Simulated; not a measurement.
**InAs: La on a In site**

What does La on a In site do to the electrons of InAs (P6_3mc host)? The defect is relaxed in a supercell and its densities are compared with the perfect crystal's.

Computed with an electronic-structure code (DFT PBE, scalar-relativistic, plane waves, PAW, unless a step's input says otherwise).

## Step 1: The starting structure

The structure is hexagonal, space group P6_3mc (No. 186). Conventional cell: a = 4.311 Å, b = 4.311 Å, c = 7.089 Å, α = 90.00°, β = 90.00°, γ = 120.00°. In (site symmetry 3m) has 4 As at 2.64 to 2.65 Å in its first shell of neighbours. Around As (site symmetry 3m) lie 4 In at 2.64 to 2.65 Å.

As a file:

```
In As
1.0
    -6.46710    3.73378    7.08879
     6.46710   -3.73378    7.08879
     6.46710   11.20134   -7.08878
In As
24 24
Direct
  0.41696 0.08363 0.00000
  0.91696 0.58363 0.00000
  0.75029 0.91696 0.16667
  0.25029 0.41696 0.16667
  0.08363 0.75029 0.33333
  0.58363 0.25029 0.33333
  0.41696 0.58363 0.50000
  0.91696 0.08363 0.50000
  0.75029 0.41696 0.66667
  0.25029 0.91696 0.66667
  0.08363 0.25029 0.83333
  0.58363 0.75029 0.83333
  0.83363 0.16696 0.00000
  0.33363 0.66696 0.00000
  0.16696 0.00029 0.16667
  0.66696 0.50029 0.16667
  0.50029 0.83363 0.33333
  0.00029 0.33363 0.33333
  0.83363 0.66696 0.50000
  0.33363 0.16696 0.50000
  0.16696 0.50029 0.66667
  0.66696 0.00029 0.66667
  0.50029 0.33363 0.83333
  0.00029 0.83363 0.83333
  0.60412 0.27079 0.00000
  0.10412 0.77079 0.00000
  0.93746 0.10412 0.16667
  0.43746 0.60412 0.16667
  0.27079 0.93746 0.33333
  0.77079 0.43746 0.33333
  0.60412 0.77079 0.50000
  0.10412 0.27079 0.50000
  0.93746 0.60412 0.66667
  0.43746 0.10412 0.66667
  0.27079 0.43746 0.83333
  0.77079 0.93746 0.83333
  0.02079 0.35412 0.00000
  0.52079 0.85412 0.00000
  0.35412 0.18746 0.16667
  0.85412 0.68746 0.16667
  0.68746 0.02079 0.33333
  0.18746 0.52079 0.33333
  0.02079 0.85412 0.50000
  0.52079 0.35412 0.50000
  0.35412 0.68746 0.66667
  0.85412 0.18746 0.66667
  0.68746 0.52079 0.83333
  0.18746 0.02079 0.83333
```

The runs take a perfect supercell of 48 atoms; the defect goes to fractional position (0.417, 0.084, 0.000).

## Step 2: The perfect supercell

File input.yaml:

```yaml
crystal:
  lattice:
    - [-6.4671, 3.733782, 7.088786]
    - [6.4671, -3.733782, 7.088786]
    - [6.4671, 11.201345, -7.088785]
  atoms:
    - { symbol: In, position: [0.416961, 0.083627, 0.0] }
    - { symbol: In, position: [0.916961, 0.583627, 0.0] }
    - { symbol: In, position: [0.750294, 0.91696, 0.166667] }
    - { symbol: In, position: [0.250294, 0.41696, 0.166667] }
    - { symbol: In, position: [0.083628, 0.750294, 0.333333] }
    - { symbol: In, position: [0.583628, 0.250294, 0.333333] }
    - { symbol: In, position: [0.416961, 0.583627, 0.5] }
    - { symbol: In, position: [0.916961, 0.083627, 0.5] }
    - { symbol: In, position: [0.750294, 0.41696, 0.666667] }
    - { symbol: In, position: [0.250294, 0.91696, 0.666667] }
    - { symbol: In, position: [0.083628, 0.250294, 0.833333] }
    - { symbol: In, position: [0.583628, 0.750294, 0.833333] }
    - { symbol: In, position: [0.833627, 0.166961, 0.0] }
    - { symbol: In, position: [0.333627, 0.666961, 0.0] }
    - { symbol: In, position: [0.16696, 0.000294, 0.166667] }
    - { symbol: In, position: [0.66696, 0.500294, 0.166667] }
    - { symbol: In, position: [0.500294, 0.833628, 0.333333] }
    - { symbol: In, position: [0.000294, 0.333628, 0.333333] }
    - { symbol: In, position: [0.833627, 0.666961, 0.5] }
    - { symbol: In, position: [0.333627, 0.166961, 0.5] }
    - { symbol: In, position: [0.16696, 0.500294, 0.666667] }
    - { symbol: In, position: [0.66696, 0.000294, 0.666667] }
    - { symbol: In, position: [0.500294, 0.333628, 0.833333] }
    - { symbol: In, position: [0.000294, 0.833628, 0.833333] }
    - { symbol: As, position: [0.604123, 0.270789, 0.0] }
    - { symbol: As, position: [0.104123, 0.770789, 0.0] }
    - { symbol: As, position: [0.937456, 0.104122, 0.166667] }
    - { symbol: As, position: [0.437456, 0.604122, 0.166667] }
    - { symbol: As, position: [0.27079, 0.937456, 0.333333] }
    - { symbol: As, position: [0.77079, 0.437456, 0.333333] }
    - { symbol: As, position: [0.604123, 0.770789, 0.5] }
    - { symbol: As, position: [0.104123, 0.270789, 0.5] }
    - { symbol: As, position: [0.937456, 0.604122, 0.666667] }
    - { symbol: As, position: [0.437456, 0.104122, 0.666667] }
    - { symbol: As, position: [0.27079, 0.437456, 0.833333] }
    - { symbol: As, position: [0.77079, 0.937456, 0.833333] }
    - { symbol: As, position: [0.020789, 0.354123, 0.0] }
    - { symbol: As, position: [0.520789, 0.854123, 0.0] }
    - { symbol: As, position: [0.354122, 0.187456, 0.166667] }
    - { symbol: As, position: [0.854122, 0.687456, 0.166667] }
    - { symbol: As, position: [0.687456, 0.02079, 0.333333] }
    - { symbol: As, position: [0.187456, 0.52079, 0.333333] }
    - { symbol: As, position: [0.020789, 0.854123, 0.5] }
    - { symbol: As, position: [0.520789, 0.354123, 0.5] }
    - { symbol: As, position: [0.354122, 0.687456, 0.666667] }
    - { symbol: As, position: [0.854122, 0.187456, 0.666667] }
    - { symbol: As, position: [0.687456, 0.52079, 0.833333] }
    - { symbol: As, position: [0.187456, 0.02079, 0.833333] }
basis:
  ecutwfc: 420
  fft_grid_basis: typed
kpoints:
  mp_grid: { grid: [1, 1, 1] }
hamiltonian:
  xc: pbe
  pseudopotentials: { kind: paw }
scf:
  occupations: { method: gaussian, width: 0.05 }
output:
  forces: true
  stress: false
  eigenvalues: true
  bader: false
  write_density: true
  volumetric_format: npy
```

Launch:

```bash
$ dft run input.yaml --threads 8 --pin off --max-ram 16384MiB --backend cpu --events-out ev --progress --plain --runs-dir out
```

Log (excerpt; [...] marks lines left out):

```text
Warning: the atoms were moved onto the symmetric positions of the space group found under crystal.symmetry.tolerance 1.0e-5 (fractional; no operation is sought that the atoms, as they stand in a round, miss by more than twice it, and no atom is moved by as much as it), and the run uses [...]
Warning: RAYON_NUM_THREADS=8 ignored (pool sized by the plan → 8); use --threads N
[...]
Pseudopotentials: kind: paw
Pseudopotential: In, paw, valence charge 13, recommended cutoff 420 eV (normal), In.paw
Pseudopotential: As, paw, valence charge 15, recommended cutoff 420 eV (normal), As.paw
Functional definition: PBE
[...]
Crystal: 48 atoms, lattice volume = 1369.369 Å³
Basis set: ecut = 420 eV, 26801 PW (Γ), exchange–correlation on 144×144×200 points (8 copies of the dense FFT grid, shifted against one another)
Bands: 404, of which v1, the nominal top of the filled ones, is band 336 counted from 1 (335 counted from 0)
Symmetry: 48 space group operations
Space group: P63mc (ITA 186), of the structure as read, at distance tolerance 1.1e-4 Å
k-points: 1
[...]
SCF iter   1: F=—  HF=-250905.893422 eV  |F-HF|=—  |Δ(HF+E_count)|=         —  Δρ=3.29e-3  dr2=3.15e-1  ethr=1.77e-3  ⟨swp⟩=6.0  Hψ=1515  notcnv=0  defer=13
[...]
SCF iter   8: F=-250905.780489 eV  HF=-250905.780489 eV  |F-HF|=3.43e-8  |Δ(HF+E_count)|=   1.32e-7  Δρ=1.47e-6  dr2=2.29e-8  ethr=1.49e-11  ⟨swp⟩=10.0  Hψ=1980  notcnv=0
[...]
SCF converged after 8 iterations
Free energy (F): -250905.780489 eV
[...]
E sigma→0 (E₀):  -250905.751317 eV
Entropy (-TS):   -0.058342 eV (-1.215 meV/atom)
Fermi energy:    7.453406 eV
[...]
--- Forces (eV/Å), atoms counted from 1 ---
  atom   1  In    -0.07460753     0.04307468     0.08275523
  atom   2  In    -0.07460753     0.04307468     0.08275523
  atom   3  In    -0.07460753     0.04307468     0.08275523
  atom   4  In    -0.07460753     0.04307468     0.08275523
  atom   5  In    -0.07460753     0.04307468     0.08275523
  atom   6  In    -0.07460753     0.04307468     0.08275523
  atom   7  In    -0.07460753     0.04307468     0.08275523
  atom   8  In    -0.07460753     0.04307468     0.08275523
[...]
--- Band table (eV) ---
[...]
```

Run time: 9.1 s. Hardware: 8 threads of Arm Neoverse V1, shared host; peak memory 1.8 GiB.

## Step 3: Relaxing the defect cell

Atoms within 3.2 Å of the site are nudged at random by about 0.03 Å, and the nearest get small starting moments, so that symmetry and spin can break.

input.yaml: that of step 2 with these lines changed.

```diff
@@ -6,3 +6,3 @@
   atoms:
-    - { symbol: In, position: [0.416961, 0.083627, 0.0] }
+    - { symbol: La, position: [0.4178225805, 0.0817878058, -0.0014846827], spin: 0.5 }
     - { symbol: In, position: [0.916961, 0.583627, 0.0] }
@@ -30,3 +30,3 @@
     - { symbol: In, position: [0.000294, 0.833628, 0.833333] }
-    - { symbol: As, position: [0.604123, 0.270789, 0.0] }
+    - { symbol: As, position: [0.598358151, 0.2696710455, -0.0031573866], spin: 0.5 }
     - { symbol: As, position: [0.104123, 0.770789, 0.0] }
@@ -43,4 +43,4 @@
     - { symbol: As, position: [0.020789, 0.354123, 0.0] }
-    - { symbol: As, position: [0.520789, 0.854123, 0.0] }
-    - { symbol: As, position: [0.354122, 0.187456, 0.166667] }
+    - { symbol: As, position: [0.5182980769, 0.8529673646, -0.0010536857], spin: 0.5 }
+    - { symbol: As, position: [0.3557695095, 0.1895416283, 0.1662524091], spin: 0.5 }
     - { symbol: As, position: [0.854122, 0.687456, 0.166667] }
@@ -53,3 +53,5 @@
     - { symbol: As, position: [0.687456, 0.52079, 0.833333] }
-    - { symbol: As, position: [0.187456, 0.02079, 0.833333] }
+    - { symbol: As, position: [0.1901404828, 0.0223656173, 0.8313939105], spin: 0.5 }
+magnetization:
+  spin_polarized: true
 basis:
@@ -67,5 +69,10 @@
   stress: false
-  eigenvalues: true
+  eigenvalues: false
   bader: false
-  write_density: true
+  write_density: false
   volumetric_format: npy
+  populations: true
+relax:
+  adjacent_minimum: "off"
+  max_steps: 30
+  f_tol: 0.05
```

Launch:

```bash
$ dft run input.yaml --threads 8 --pin off --max-ram 16384MiB --backend cpu --events-out ev --progress --plain --runs-dir out
```

Log:

```text
settings of this run that can trade accuracy for cost: output.eigenvalues: false. Do not mix this run's numbers with those of runs without the same settings; the input reference describes each key
Warning: RAYON_NUM_THREADS=8 ignored (pool sized by the plan → 8); use --threads N
La: projections on atomic orbitals take those of the free atom [Kr 4d10] 4f0 5s2 5p6 5d1 6s2, of charge +0.00 (hamiltonian.pseudopotentials.projection_atoms); the dataset's partial waves leave at most 1.9e-5 of an orbital's norm unspanned inside its sphere
Engine: dft, aarch64-unknown-linux-gnu
[... 1 set-up line as earlier in the session ...]
Pseudopotential: La, paw, valence charge 11, recommended cutoff 420 eV (normal), La.paw
[... 3 set-up lines as earlier in the session ...]
  parameter kappa = 0.804
  parameter beta = 0.06672455060314922
  exchange = pbe_x(kappa = kappa, mu = beta*pi^2/3)
  correlation = pbe_c(beta = beta)
Crystal: 48 atoms, lattice volume = 1369.369 Å³
Basis set: ecut = 420 eV, 26801 PW (Γ), exchange–correlation on 144×144×200 points (8 copies of the dense FFT grid, shifted against one another)
Bands: 404, of which v1, the nominal top of the filled ones, is band 335 counted from 1 (334 counted from 0)
Symmetry: 1 space group operations
Space group: P1 (ITA 1), of the structure as read, at distance tolerance 1.1e-4 Å
Magnetic group: BNS 1.1 (UNI 1), of the structure as read, at distance tolerance 1.1e-4 Å
k-points: 1
Non-local potential: La, projectors of the file, l = 0: 3, l = 1: 2, l = 2: 2, l = 3: 3
Non-local potential: In, projectors of the file, l = 0: 2, l = 1: 2, l = 2: 2, l = 3: 2
Non-local potential: As, projectors of the file, l = 0: 2, l = 1: 2, l = 2: 3, l = 3: 1
PAW form: soft (Blöchl's): semilocal exchange-correlation on the pseudo side does not see the compensation charge
PAW one-centre angular grid: La, 590 points (default); XC on 64 Gauss nodes
PAW one-centre angular grid: In, 590 points (default); XC on 64 Gauss nodes
PAW one-centre angular grid: As, 590 points (default); XC on 64 Gauss nodes
Initial density: superposition of atomic densities (chi_scale 0.1, normalization cell, long waves kept (reshape's long-wave potential 0.24 eV rms))
Starting moments: Σ|m| = 2.5 μB on 5 of 48 sites
Initial wavefunctions: pseudopotential atomic-orbital guess
Functional: x = pbe(κ = 0.804, μ = 0.2195149727645171), c = pbe(β = 0.06672455060314922)
SCF iter   1: F=—  HF=-251581.639158 eV  |F-HF|=—  |Δ(HF+E_count)|=         —  Δρ=1.25e-1 (↑1.23e-1 ↓1.25e-1)  dr2=1.99e3  dr2_m=6.07e-2  M=1.107 μB ∫|m|=1.441 μB  β_m=0.30  ethr=3.10e-3  ⟨swp⟩=6.0  Hψ=3136  notcnv=0
Mixer restart at iter 1: flushing history
preconditioner: auto → Kerker (q_TF=auto, 2.422 Å⁻¹)  [metal: Δε(μ)=0.018 eV  Ē_g=12.592 eV  σ=0.050 eV  W_gap=0.20  n_scr=316 (ndim 8)  ℏωp=20.8 eV  f_vac=0.025  D(μ)=36.42/eV (n_scr^D=244)]
spin=Collinear: Kerker preconditioning applied to the charge; magnetization (m = ρ↑ − ρ↓) channel mixes plain (no charge-response kernel on spin).
SCF iter   2: F=—  HF=-251588.165588 eV  |F-HF|=—  |Δ(HF+E_count)|=    6.53e0  Δρ=3.49e-2 (↑3.49e-2 ↓3.35e-2)  dr2=7.54e1  dr2_m=5.77e-2  M=0.172 μB ∫|m|=0.775 μB  β_m=0.27  ethr=3.10e-3  ⟨swp⟩=4.0  Hψ=2274  notcnv=0  defer=120
preconditioner: auto → Resta (q_TF=auto, 2.422 Å⁻¹)  ε∞=3.4  [insulator: Δε(μ)=0.104 eV  Ē_g=13.398 eV  σ=0.050 eV  W_gap=0.86  n_scr=316 (ndim 8)  ℏωp=20.8 eV  f_vac=0.025  D(μ)=9.57/eV (n_scr^D=32)  ε∞_Penn≈3.4]
spin=Collinear: Resta preconditioning applied to the charge; magnetization (m = ρ↑ − ρ↓) channel mixes plain (no charge-response kernel on spin).
SCF iter   3: F=—  HF=-251577.952085 eV  |F-HF|=—  |Δ(HF+E_count)|=    1.02e1  Δρ=2.76e-2 (↑2.76e-2 ↓2.64e-2)  dr2=4.95e1  dr2_m=3.30e-2  M=0.415 μB ∫|m|=0.738 μB  β_m=0.61  ethr=3.10e-3  ⟨swp⟩=2.0  Hψ=1374  notcnv=0  defer=124
[... 115 lines left out ...]
    - { symbol: In, position: [0.8312233052032697, 0.6679108436627699, 0.4992114140111615] }
    - { symbol: In, position: [0.3318399461899141, 0.1683794348679433, 0.5002622321342537] }
    - { symbol: In, position: [0.16592390724523776, 0.5015103774706238, 0.6667426300396635] }
    - { symbol: In, position: [0.6643893748877195, 0.001723699073327232, 0.6661401040172531] }
    - { symbol: In, position: [0.5009900568141338, 0.3382580174915541, 0.830592709373718] }
    - { symbol: In, position: [-0.007407776036061851, 0.8316387173976015, 0.8299163013943379] }
    - { symbol: As, position: [0.6208149619781441, 0.28556551054473445, -0.0005295963341755555] }
    - { symbol: As, position: [0.10564142284714456, 0.7734021603722132, -0.00010916511515843275] }
    - { symbol: As, position: [0.9340250519251561, 0.10442762149950618, 0.16679169429397356] }
    - { symbol: As, position: [0.43736474469994957, 0.6022774487632792, 0.16731293559013222] }
    - { symbol: As, position: [0.2712721077922288, 0.9367614916023688, 0.3348123679213151] }
    - { symbol: As, position: [0.7692494119936258, 0.4368441461123614, 0.3333605860892755] }
    - { symbol: As, position: [0.6032375118037527, 0.7706281865529506, 0.4999609299286468] }
    - { symbol: As, position: [0.10331240274233927, 0.2705992581542037, 0.4999202949982714] }
    - { symbol: As, position: [0.9362430831344808, 0.601844733567418, 0.6647421878774467] }
    - { symbol: As, position: [0.43584380728173555, 0.10335062636317567, 0.6661775541006016] }
    - { symbol: As, position: [0.26985052297448453, 0.4351208423151988, 0.8325494918188846] }
    - { symbol: As, position: [0.7673875984045803, 0.9376599728156222, 0.8330910408429815] }
    - { symbol: As, position: [0.028042584379976254, 0.35532456672597384, -6.576991445893243e-5] }
    - { symbol: As, position: [0.5280445703314216, 0.8361115263134048, -0.00016270963751341405] }
    - { symbol: As, position: [0.3504297046093857, 0.19513775339557204, 0.18187418716576992] }
    - { symbol: As, position: [0.8598576312474078, 0.6884629870864626, 0.16822889441873917] }
    - { symbol: As, position: [0.6861901185757402, 0.020190571108915173, 0.33283743099195184] }
    - { symbol: As, position: [0.18661136225052782, 0.5223626321345333, 0.3361971153424233] }
    - { symbol: As, position: [0.01704323450989953, 0.85265083841469, 0.49676479855992495] }
    - { symbol: As, position: [0.5200955424925935, 0.3557131436910304, 0.5029002394437949] }
    - { symbol: As, position: [0.3533280342948035, 0.6872424480255811, 0.6669536504964959] }
    - { symbol: As, position: [0.8504909434985163, 0.18616839754496634, 0.6636519067757709] }
    - { symbol: As, position: [0.691524908493377, 0.520244518001895, 0.8313727853473359] }
    - { symbol: As, position: [0.1680894528549297, 0.012870372667870611, 0.8173281492881548] }
--- Löwdin populations: 48 sites ---
  site symbol       q [e]    m [muB]
     0     La     10.3884     0.0001
     1     In     12.7083    -0.0000
     2     In     12.7252    -0.0000
     3     In     12.7227     0.0000
     4     In     12.7298    -0.0000
     5     In     12.7242     0.0000
     6     In     12.7142    -0.0000
     7     In     12.7141    -0.0000
     8     In     12.7298    -0.0000
     9     In     12.7242     0.0000
    10     In     12.7229     0.0000
    11     In     12.7253    -0.0000
    12     In     12.7292     0.0000
    13     In     12.7299     0.0000
    14     In     12.7247     0.0000
    15     In     12.7268    -0.0000
    16     In     12.7199     0.0000
    17     In     12.7194     0.0000
    18     In     12.7210     0.0000
    19     In     12.7211     0.0000
    20     In     12.7199     0.0000
    21     In     12.7193     0.0000
    22     In     12.7265    -0.0000
    23     In     12.7248     0.0000
    24     As     15.3104     0.0001
    25     As     15.2548     0.0001
    26     As     15.2435     0.0001
    27     As     15.2422     0.0001
    28     As     15.2412     0.0001
    29     As     15.2462     0.0001
    30     As     15.2391     0.0001
    31     As     15.2391     0.0001
    32     As     15.2412     0.0001
    33     As     15.2462     0.0001
    34     As     15.2420     0.0001
    35     As     15.2435     0.0001
    36     As     15.2486     0.0001
    37     As     15.3134     0.0001
    38     As     15.3194     0.0001
    39     As     15.2331     0.0001
    40     As     15.2442     0.0001
    41     As     15.2396     0.0001
    42     As     15.2372     0.0001
    43     As     15.2373     0.0001
    44     As     15.2442     0.0001
    45     As     15.2395     0.0001
    46     As     15.2330     0.0001
    47     As     15.3196     0.0001
  spilling = 0.001328 (of n_electrons = 670.000000)
settings of this run that can trade accuracy for cost: output.eigenvalues: false. Do not mix this run's numbers with those of runs without the same settings; the input reference describes each key
```

Wall time 95 s (8 threads of Arm Neoverse V1, shared host); peak memory 3.1 GiB.

```
step  energy from step 1 (eV)  largest force component (eV/Å)
   1                    0.000                           2.350
   2                   -0.952                           0.298
   3                   -0.856                           0.570
   4                   -1.061                           0.036
```

(Continued in part 2 of 2.)
